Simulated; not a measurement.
# BaAlSi: a test of stability by relaxation

Aim: for BaAlSi, relax the cell, break the symmetry and see whether a relaxation comes back and disturb the structure and relax it again.

Computed with an electronic-structure code (DFT r2SCAN, scalar-relativistic, plane waves, PAW, unless a step's input says otherwise).

### Step 1. The system as given

Symmetry: P-6m2, No. 187, hexagonal system. The conventional cell has a = 4.308 Å, b = 4.308 Å, c = 5.226 Å, α = 90.00°, β = 90.00°, γ = 120.00°. Ba (site symmetry -6m2) has 6 Al at 3.61 Å and 6 Si at 3.61 Å as nearest neighbours. Al (site symmetry -6m2) is surrounded by 3 Si at 2.49 Å. Si (site symmetry -6m2) has 3 Al at 2.49 Å as nearest neighbours.

As a file:

```xyz
3
Lattice="4.3076 0.0000 0.0000 -2.1538 3.7305 0.0000 0.0000 0.0000 5.2259" Properties=species:S:1:pos:R:3 pbc="T T T"
Ba    0.0000    0.0000    0.0000
Al    2.1538    1.2435    2.6129
Si    0.0000    2.4870    2.6129
```

The structure comes from the Materials Project (structure only).

### Step 2. Probe: one point at the start

input.yaml

```yaml
crystal:
  lattice:
    - [4.307614419, 0.0, 0.0]
    - [-2.1538072095, 3.7305035166, 0.0]
    - [0.0, 0.0, 5.22585497]
  atoms:
    - { symbol: Ba, position: [0.0, 0.0, 0.0] }
    - { symbol: Al, position: [0.66666667, 0.33333333, 0.5] }
    - { symbol: Si, position: [0.33333333, 0.66666667, 0.5] }
basis:
  ecutwfc: 500
kpoints:
  mp_grid: { grid: [6, 6, 4] }
hamiltonian:
  xc: r2scan
scf:
  occupations: { method: gaussian, width: 0.1 }
output:
  forces: true
  stress: true
  eigenvalues: true
```

Launch:

```
$ dft run input.yaml --threads 1 --pin off --max-ram 2560MiB --backend cpu --events-out ev --progress --plain --runs-dir out
```

Log, cut to the lines that bear on the results:

```text
Warning: RAYON_NUM_THREADS=1 ignored (pool sized by the plan → 1); use --threads N
[...]
Pseudopotentials: kind: paw
Pseudopotential: Ba, paw, valence charge 10, recommended cutoff 500 eV (meta_gga), Ba.paw
Pseudopotential: Al, paw, valence charge 3, recommended cutoff 500 eV (meta_gga), Al.paw
Pseudopotential: Si, paw, valence charge 4, recommended cutoff 500 eV (meta_gga), Si.paw
Functional definition: r2SCAN
[...]
Crystal: 3 atoms, lattice volume = 83.977 Å³
Basis set: ecut = 500 eV, 2149 PW (Γ), exchange–correlation on 128×128×160 points (64 copies of the dense FFT grid, shifted against one another)
Bands: 13, of which v1, the nominal top of the filled ones, is band 9 counted from 1 (8 counted from 0)
Symmetry: 12 space group operations
Space group: P-6m2 (ITA 187), of the structure as read, at distance tolerance 4.4e-5 Å
k-points: 21 of 144 (time reversal used)
[...]
SCF iter   1: F=—  HF=-7145.284387 eV  |F-HF|=—  |Δ(HF+E_count)|=         —  Δρ=3.52e-3  dr2=1.51e-2  dr2_τ=9.90e-3  ethr=1.77e-3  ⟨swp⟩=7.1  Hψ=2026  notcnv=0
[...]
SCF iter   6: F=-7145.352991 eV  HF=-7145.352991 eV  |F-HF|=4.01e-8  |Δ(HF+E_count)|=   1.12e-6  Δρ=5.42e-6  dr2=3.30e-8  dr2_τ=2.48e-10  ethr=5.88e-10  ⟨swp⟩=7.9  Hψ=1711  notcnv=0
[...]
SCF converged after 6 iterations
Free energy (F): -7145.352991 eV
[...]
E sigma→0 (E₀):  -7145.348362 eV
Entropy (-TS):   -0.009256 eV (-3.085 meV/atom)
Fermi energy:    7.433256 eV
[...]
--- Forces (eV/Å), atoms counted from 1 ---
  atom   1  Ba     0.00000000     0.00000000     0.00000000
  atom   2  Al     0.00000000     0.00000000     0.00000000
  atom   3  Si     0.00000000    -0.00000000     0.00000000
[...]
--- Stress (GPa, compression-positive) ---
       -0.037367       0.000000       0.000000
        0.000000      -0.037367       0.000000
        0.000000       0.000000      -0.427828
  P = ⅓ Tr σ = -0.1675 GPa (-1.675 kbar)
--- Band table (eV; the first three rows and the last of 21) ---
  k-point 0: bands = ["-21.3687", "-6.3027", "-5.9823", "-5.9823", "-2.2522", "5.7931", "6.2607", "6.2607", "7.2586", "8.4876", "10.2003", "10.2003", "11.5599"]
[...]
```

Wall time 19 s (1 thread of Intel Xeon at 2.50GHz (Skylake/Cascade Lake), shared host); peak memory 0.49 GiB.

From the probe: pressure -0.2 GPa, largest force 0.00 eV/Å, gap on this mesh none (metal). The gap decides the next run's mesh: 12×12×8 points.

### Step 3. Relaxing cell and atoms

Changes to input.yaml since step 2:

```diff
@@ -12,3 +12,3 @@
 kpoints:
-  mp_grid: { grid: [6, 6, 4] }
+  mp_grid: { grid: [12, 12, 8] }
 hamiltonian:
@@ -21 +21,6 @@
   eigenvalues: true
+relax:
+  adjacent_minimum: "off"
+  f_tol: 0.005
+  max_steps: 80
+  cell: { stress_tol: 0.05 }
```

Launch:

```
$ dft run input.yaml --threads 1 --pin off --max-ram 2560MiB --backend cpu --events-out ev --progress --plain --runs-dir out
```

Log, cut to the lines that bear on the results:

```text
Warning: RAYON_NUM_THREADS=1 ignored (pool sized by the plan → 1); use --threads N
[...]
[... 5 set-up lines as earlier in the session ...]
[...]
Crystal: 3 atoms, lattice volume = 83.977 Å³
Basis set: ecut = 500 eV, 2149 PW (Γ), exchange–correlation on 128×128×160 points (64 copies of the dense FFT grid, shifted against one another)
Bands: 13, of which v1, the nominal top of the filled ones, is band 9 counted from 1 (8 counted from 0)
[... 2 set-up lines as earlier in the session ...]
k-points: 95 of 1152 (time reversal used)
[...]
--- Stress (GPa, compression-positive) ---
        0.011736       0.000000      -0.000000
        0.000000       0.011736       0.000000
       -0.000000       0.000000      -0.001476
  P = ⅓ Tr σ = 0.0073 GPa (0.073 kbar)
--- Band table (eV; the first three rows and the last of 95) ---
  k-point 0: bands = ["-21.3140", "-6.2536", "-5.9285", "-5.9285", "-2.2281", "5.8449", "6.2787", "6.2787", "7.3071", "8.5109", "10.2248", "10.2248", "11.6235"]
[...]
--- Relaxed structure (2 steps of the walk, 2 accepted, 1 SCFs on fresh bases) ---
  F+E_penalty+E_count = -7145.34746088 eV   max|allowed force component| = 5.705e-17 eV/Å   (the final SCF, on the basis selected at the relaxed cell)
  cell:  # Å, volume = 83.6584 Å³
    - [4.307356804037904, 0.0, 0.0]
    - [-2.153678402018952, 3.7302804154605753, 0.0]
    - [0.0, 0.0, 5.206633711130425]
  atoms:
    - { symbol: Ba, position: [1.7208847150945367e-35, 3.4417694301890735e-35, 0.0] }
    - { symbol: Al, position: [0.6666666666666665, 0.3333333333333333, 0.5000000000000001] }
    - { symbol: Si, position: [0.3333333333333333, 0.6666666666666666, 0.5000000000000001] }
```

It took 3.5 min on 1 thread of Intel Xeon at 2.50GHz (Skylake/Cascade Lake), shared host; peak memory 0.58 GiB.

Step by step:

```
step  E - E(step 1) (eV/cell)  largest force component (eV/Å)  pressure (GPa)  volume (Å³)
   1                   0.0000                          0.0000           -0.15        83.98
   2                  -0.0003                          0.0000            0.01        83.66
   3                  -0.0003                          0.0000            0.01        83.66
```

Step 1 is the start. Step 3 repeats the geometry before it on a plane-wave basis chosen anew for that cell, so its energy need not be comparable with the rows above.

|  | before | after | change |
| --- | --- | --- | --- |
| a (Å) | 4.308 | 4.307 | 0.0 % |
| b (Å) | 4.308 | 4.307 | 0.0 % |
| c (Å) | 5.226 | 5.207 | -0.4 % |
| volume (Å³/atom) | 27.99 | 27.89 | -0.4 % |
| shortest distance (Å) | 2.487 | 2.487 | 0.0 % |
| space group (0.01 Å) | P-6m2 | P-6m2 | same |

Forces and stress were held to the start's 12 operations: a distortion of lower symmetry was not tested.

### Step 4. Changing settings: dispersion d4, occupations.method fermi_dirac

input.yaml

```yaml
crystal:
  lattice:
    - [4.307356804, 0.0, 0.0]
    - [-2.153678402, 3.7302804155, 0.0]
    - [0.0, 0.0, 5.2066337111]
  atoms:
    - { symbol: Ba, position: [0.0, 0.0, 0.0] }
    - { symbol: Al, position: [0.6666666667, 0.3333333333, 0.5] }
    - { symbol: Si, position: [0.3333333333, 0.6666666667, 0.5] }
basis:
  ecutwfc: 500
kpoints:
  mp_grid: { grid: [12, 12, 8] }
hamiltonian:
  xc: r2scan
  dispersion: d4
scf:
  occupations: { method: fermi_dirac, width: 0.1 }
output:
  forces: true
  eigenvalues: true
  stress: true
```

Launch:

```
$ dft run input.yaml --threads 1 --pin off --max-ram 2560MiB --backend cpu --events-out ev --progress --plain --runs-dir out
```

Log, cut to the lines that bear on the results:

```text
Warning: RAYON_NUM_THREADS=1 ignored (pool sized by the plan → 1); use --threads N
[...]
[... 5 set-up lines as earlier in the session ...]
[...]
Crystal: 3 atoms, lattice volume = 83.658 Å³
Basis set: ecut = 500 eV, 2149 PW (Γ), exchange–correlation on 128×128×160 points (64 copies of the dense FFT grid, shifted against one another)
Bands: 13, of which v1, the nominal top of the filled ones, is band 9 counted from 1 (8 counted from 0)
[... 2 set-up lines as earlier in the session ...]
k-points: 95 of 1152 (time reversal used)
[...]
SCF iter   7: F=-7145.613345 eV  HF=-7145.613345 eV  |F-HF|=9.38e-9  |Δ(HF+E_count)|=   1.74e-7  Δρ=3.83e-6  dr2=1.34e-8  dr2_τ=4.39e-10  ethr=5.88e-10  ⟨swp⟩=6.9  Hψ=7343  notcnv=0
[...]
SCF converged after 7 iterations
Free energy (F): -7145.613345 eV
[...]
E sigma→0 (E₀):  -7145.589929 eV
Entropy (-TS):   -0.046834 eV (-15.611 meV/atom)
Fermi energy:    7.563507 eV
[...]
--- Forces (eV/Å), atoms counted from 1 ---
  atom   1  Ba     0.00000000    -0.00000000    -0.00000000
  atom   2  Al     0.00000000     0.00000000     0.00000000
  atom   3  Si     0.00000000    -0.00000000    -0.00000000
[...]
--- Stress (GPa, compression-positive) ---
       -0.442559       0.000000      -0.000000
        0.000000      -0.442559       0.000000
       -0.000000       0.000000      -0.486248
  P = ⅓ Tr σ = -0.4571 GPa (-4.571 kbar)
--- Band table (eV; the first three rows and the last of 95) ---
  k-point 0: bands = ["-21.3123", "-6.2513", "-5.9275", "-5.9275", "-2.2281", "5.8447", "6.2784", "6.2784", "7.3067", "8.5103", "10.2251", "10.2251", "11.6229"]
[...]
```

It took 53 s on 1 thread of Intel Xeon at 2.50GHz (Skylake/Cascade Lake), shared host; peak memory 0.55 GiB.

| run | ending | energy change | pressure (GPa) | gap (eV) | force (eV/Å) | cycles | time |
| --- | --- | --- | --- | --- | --- | --- | --- |
| step 3 | converged | 0 | 0.0 | 0.00 | 0.00 | - | 3.5 min |
| variant | converged | -81.8 meV/atom (σ→0) (offset of the dispersion model) | -0.5 | 0.00 | 0.00 | 7 | 53 s |

Changing the dispersion term and smearing moves the energy by -81.8 meV/atom (σ→0 values), and the pressure goes from 0.0 to -0.5 GPa.

### Step 5. The reference: the undisturbed cell on the scan's mesh

input.yaml

```yaml
crystal:
  lattice:
    - [4.307356804, 0.0, 0.0]
    - [-2.153678402, 3.7302804155, 0.0]
    - [0.0, 0.0, 5.2066337111]
  atoms:
    - { symbol: Ba, position: [0.0, 0.0, 0.0] }
    - { symbol: Al, position: [0.6666666667, 0.3333333333, 0.5] }
    - { symbol: Si, position: [0.3333333333, 0.6666666667, 0.5] }
basis:
  ecutwfc: 500
kpoints:
  mp_grid: { grid: [12, 12, 8] }
hamiltonian:
  xc: r2scan
scf:
  occupations: { method: gaussian, width: 0.15 }
output:
  forces: true
  stress: true
  eigenvalues: true
```

Launch:

```
$ dft run input.yaml --threads 1 --pin off --max-ram 2560MiB --backend cpu --events-out ev --progress --plain --runs-dir out
```

Log, cut to the lines that bear on the results:

```text
Warning: RAYON_NUM_THREADS=1 ignored (pool sized by the plan → 1); use --threads N
[...]
[... 5 set-up lines as earlier in the session ...]
[...]
Crystal: 3 atoms, lattice volume = 83.658 Å³
Basis set: ecut = 500 eV, 2149 PW (Γ), exchange–correlation on 128×128×160 points (64 copies of the dense FFT grid, shifted against one another)
Bands: 13, of which v1, the nominal top of the filled ones, is band 9 counted from 1 (8 counted from 0)
[... 2 set-up lines as earlier in the session ...]
k-points: 95 of 1152 (time reversal used)
[...]
SCF iter   7: F=-7145.351507 eV  HF=-7145.351507 eV  |F-HF|=9.00e-9  |Δ(HF+E_count)|=   1.73e-7  Δρ=3.76e-6  dr2=1.25e-8  dr2_τ=4.72e-10  ethr=5.88e-10  ⟨swp⟩=7.3  Hψ=7502  notcnv=0
[...]
SCF converged after 7 iterations
Free energy (F): -7145.351507 eV
[...]
E sigma→0 (E₀):  -7145.343898 eV
Entropy (-TS):   -0.015219 eV (-5.073 meV/atom)
Fermi energy:    7.560240 eV
[...]
--- Forces (eV/Å), atoms counted from 1 ---
  atom   1  Ba     0.00000000    -0.00000000    -0.00000000
  atom   2  Al     0.00000000     0.00000000     0.00000000
  atom   3  Si     0.00000000    -0.00000000    -0.00000000
[...]
--- Stress (GPa, compression-positive) ---
        0.010270       0.000000      -0.000000
        0.000000       0.010270       0.000000
       -0.000000       0.000000       0.007116
  P = ⅓ Tr σ = 0.0092 GPa (0.092 kbar)
--- Band table (eV; the first three rows and the last of 95) ---
  k-point 0: bands = ["-21.3137", "-6.2532", "-5.9284", "-5.9284", "-2.2279", "5.8450", "6.2787", "6.2787", "7.3074", "8.5111", "10.2249", "10.2249", "11.6233"]
[...]
```

Wall time 60 s (1 thread of Intel Xeon at 2.50GHz (Skylake/Cascade Lake), shared host); peak memory 0.55 GiB.

The reference gives a free energy of -7145.3515 eV, pressure 0.01 GPa, largest force 0.000 eV/Å and gap on the mesh none (metal).

### Step 6. Changing settings: ecutrho_ratio 9, occupations.method cold, occupations.width 0.2

Changes to input.yaml since step 5:

```diff
@@ -11,2 +11,3 @@
   ecutwfc: 500
+  ecutrho_ratio: 9
 kpoints:
@@ -16,6 +17,6 @@
 scf:
-  occupations: { method: gaussian, width: 0.15 }
+  occupations: { method: cold, width: 0.2 }
 output:
   forces: true
+  eigenvalues: true
   stress: true
-  eigenvalues: true
```

Launch:

```
$ dft run input.yaml --threads 1 --pin off --max-ram 2560MiB --backend cpu --events-out ev --progress --plain --runs-dir out
```

Log, cut to the lines that bear on the results:

```text
Warning: RAYON_NUM_THREADS=1 ignored (pool sized by the plan → 1); use --threads N
[...]
[... 5 set-up lines as earlier in the session ...]
[...]
Crystal: 3 atoms, lattice volume = 83.658 Å³
Basis set: ecut = 500 eV, 2149 PW (Γ), exchange–correlation on 192×192×240 points (64 copies of the dense FFT grid, shifted against one another)
Bands: 13, of which v1, the nominal top of the filled ones, is band 9 counted from 1 (8 counted from 0)
[... 2 set-up lines as earlier in the session ...]
k-points: 95 of 1152 (time reversal used)
[...]
SCF converged after 7 iterations
Stability not checked: this state was not tested for a lower state beside it, because cold or Methfessel-Paxton smearing, or corrected tetrahedra, fill the levels in a way that the test cannot read (fill_not_monotonic; see scf.lower_state_search)
Free energy (F): -7145.342632 eV
[...]
E sigma→0 (E₀):  -7145.344051 eV
Entropy (-TS):   0.004258 eV (1.419 meV/atom)
Fermi energy:    7.553283 eV
[...]
--- Forces (eV/Å), atoms counted from 1 ---
  atom   1  Ba    -0.00000000    -0.00000000    -0.00000000
  atom   2  Al    -0.00000000     0.00000000     0.00000000
  atom   3  Si     0.00000000    -0.00000000    -0.00000000
[...]
--- Stress (GPa, compression-positive) ---
        0.014277       0.000000      -0.000000
        0.000000       0.014277       0.000000
       -0.000000       0.000000       0.050225
  P = ⅓ Tr σ = 0.0263 GPa (0.263 kbar)
--- Band table (eV; the first three rows and the last of 95) ---
  k-point 0: bands = ["-21.3144", "-6.2544", "-5.9287", "-5.9287", "-2.2283", "5.8451", "6.2785", "6.2785", "7.3083", "8.5118", "10.2244", "10.2244", "11.6241"]
[...]
```

Wall time 59 s (1 thread of Intel Xeon at 2.50GHz (Skylake/Cascade Lake), shared host); peak memory 0.99 GiB.

| run | ending | energy change | pressure (GPa) | gap (eV) | force (eV/Å) | cycles | time |
| --- | --- | --- | --- | --- | --- | --- | --- |
| step 5 | converged | 0 | 0.0 | 0.00 | 0.00 | 7 | 60 s |
| variant | converged | -0.1 meV/atom (σ→0) | 0.0 | 0.00 | 0.00 | 7 | 59 s |

Changing the numerical grids and smearing hardly moves the energy: -0.1 meV/atom.

(Part 1 of 2 ends here.)
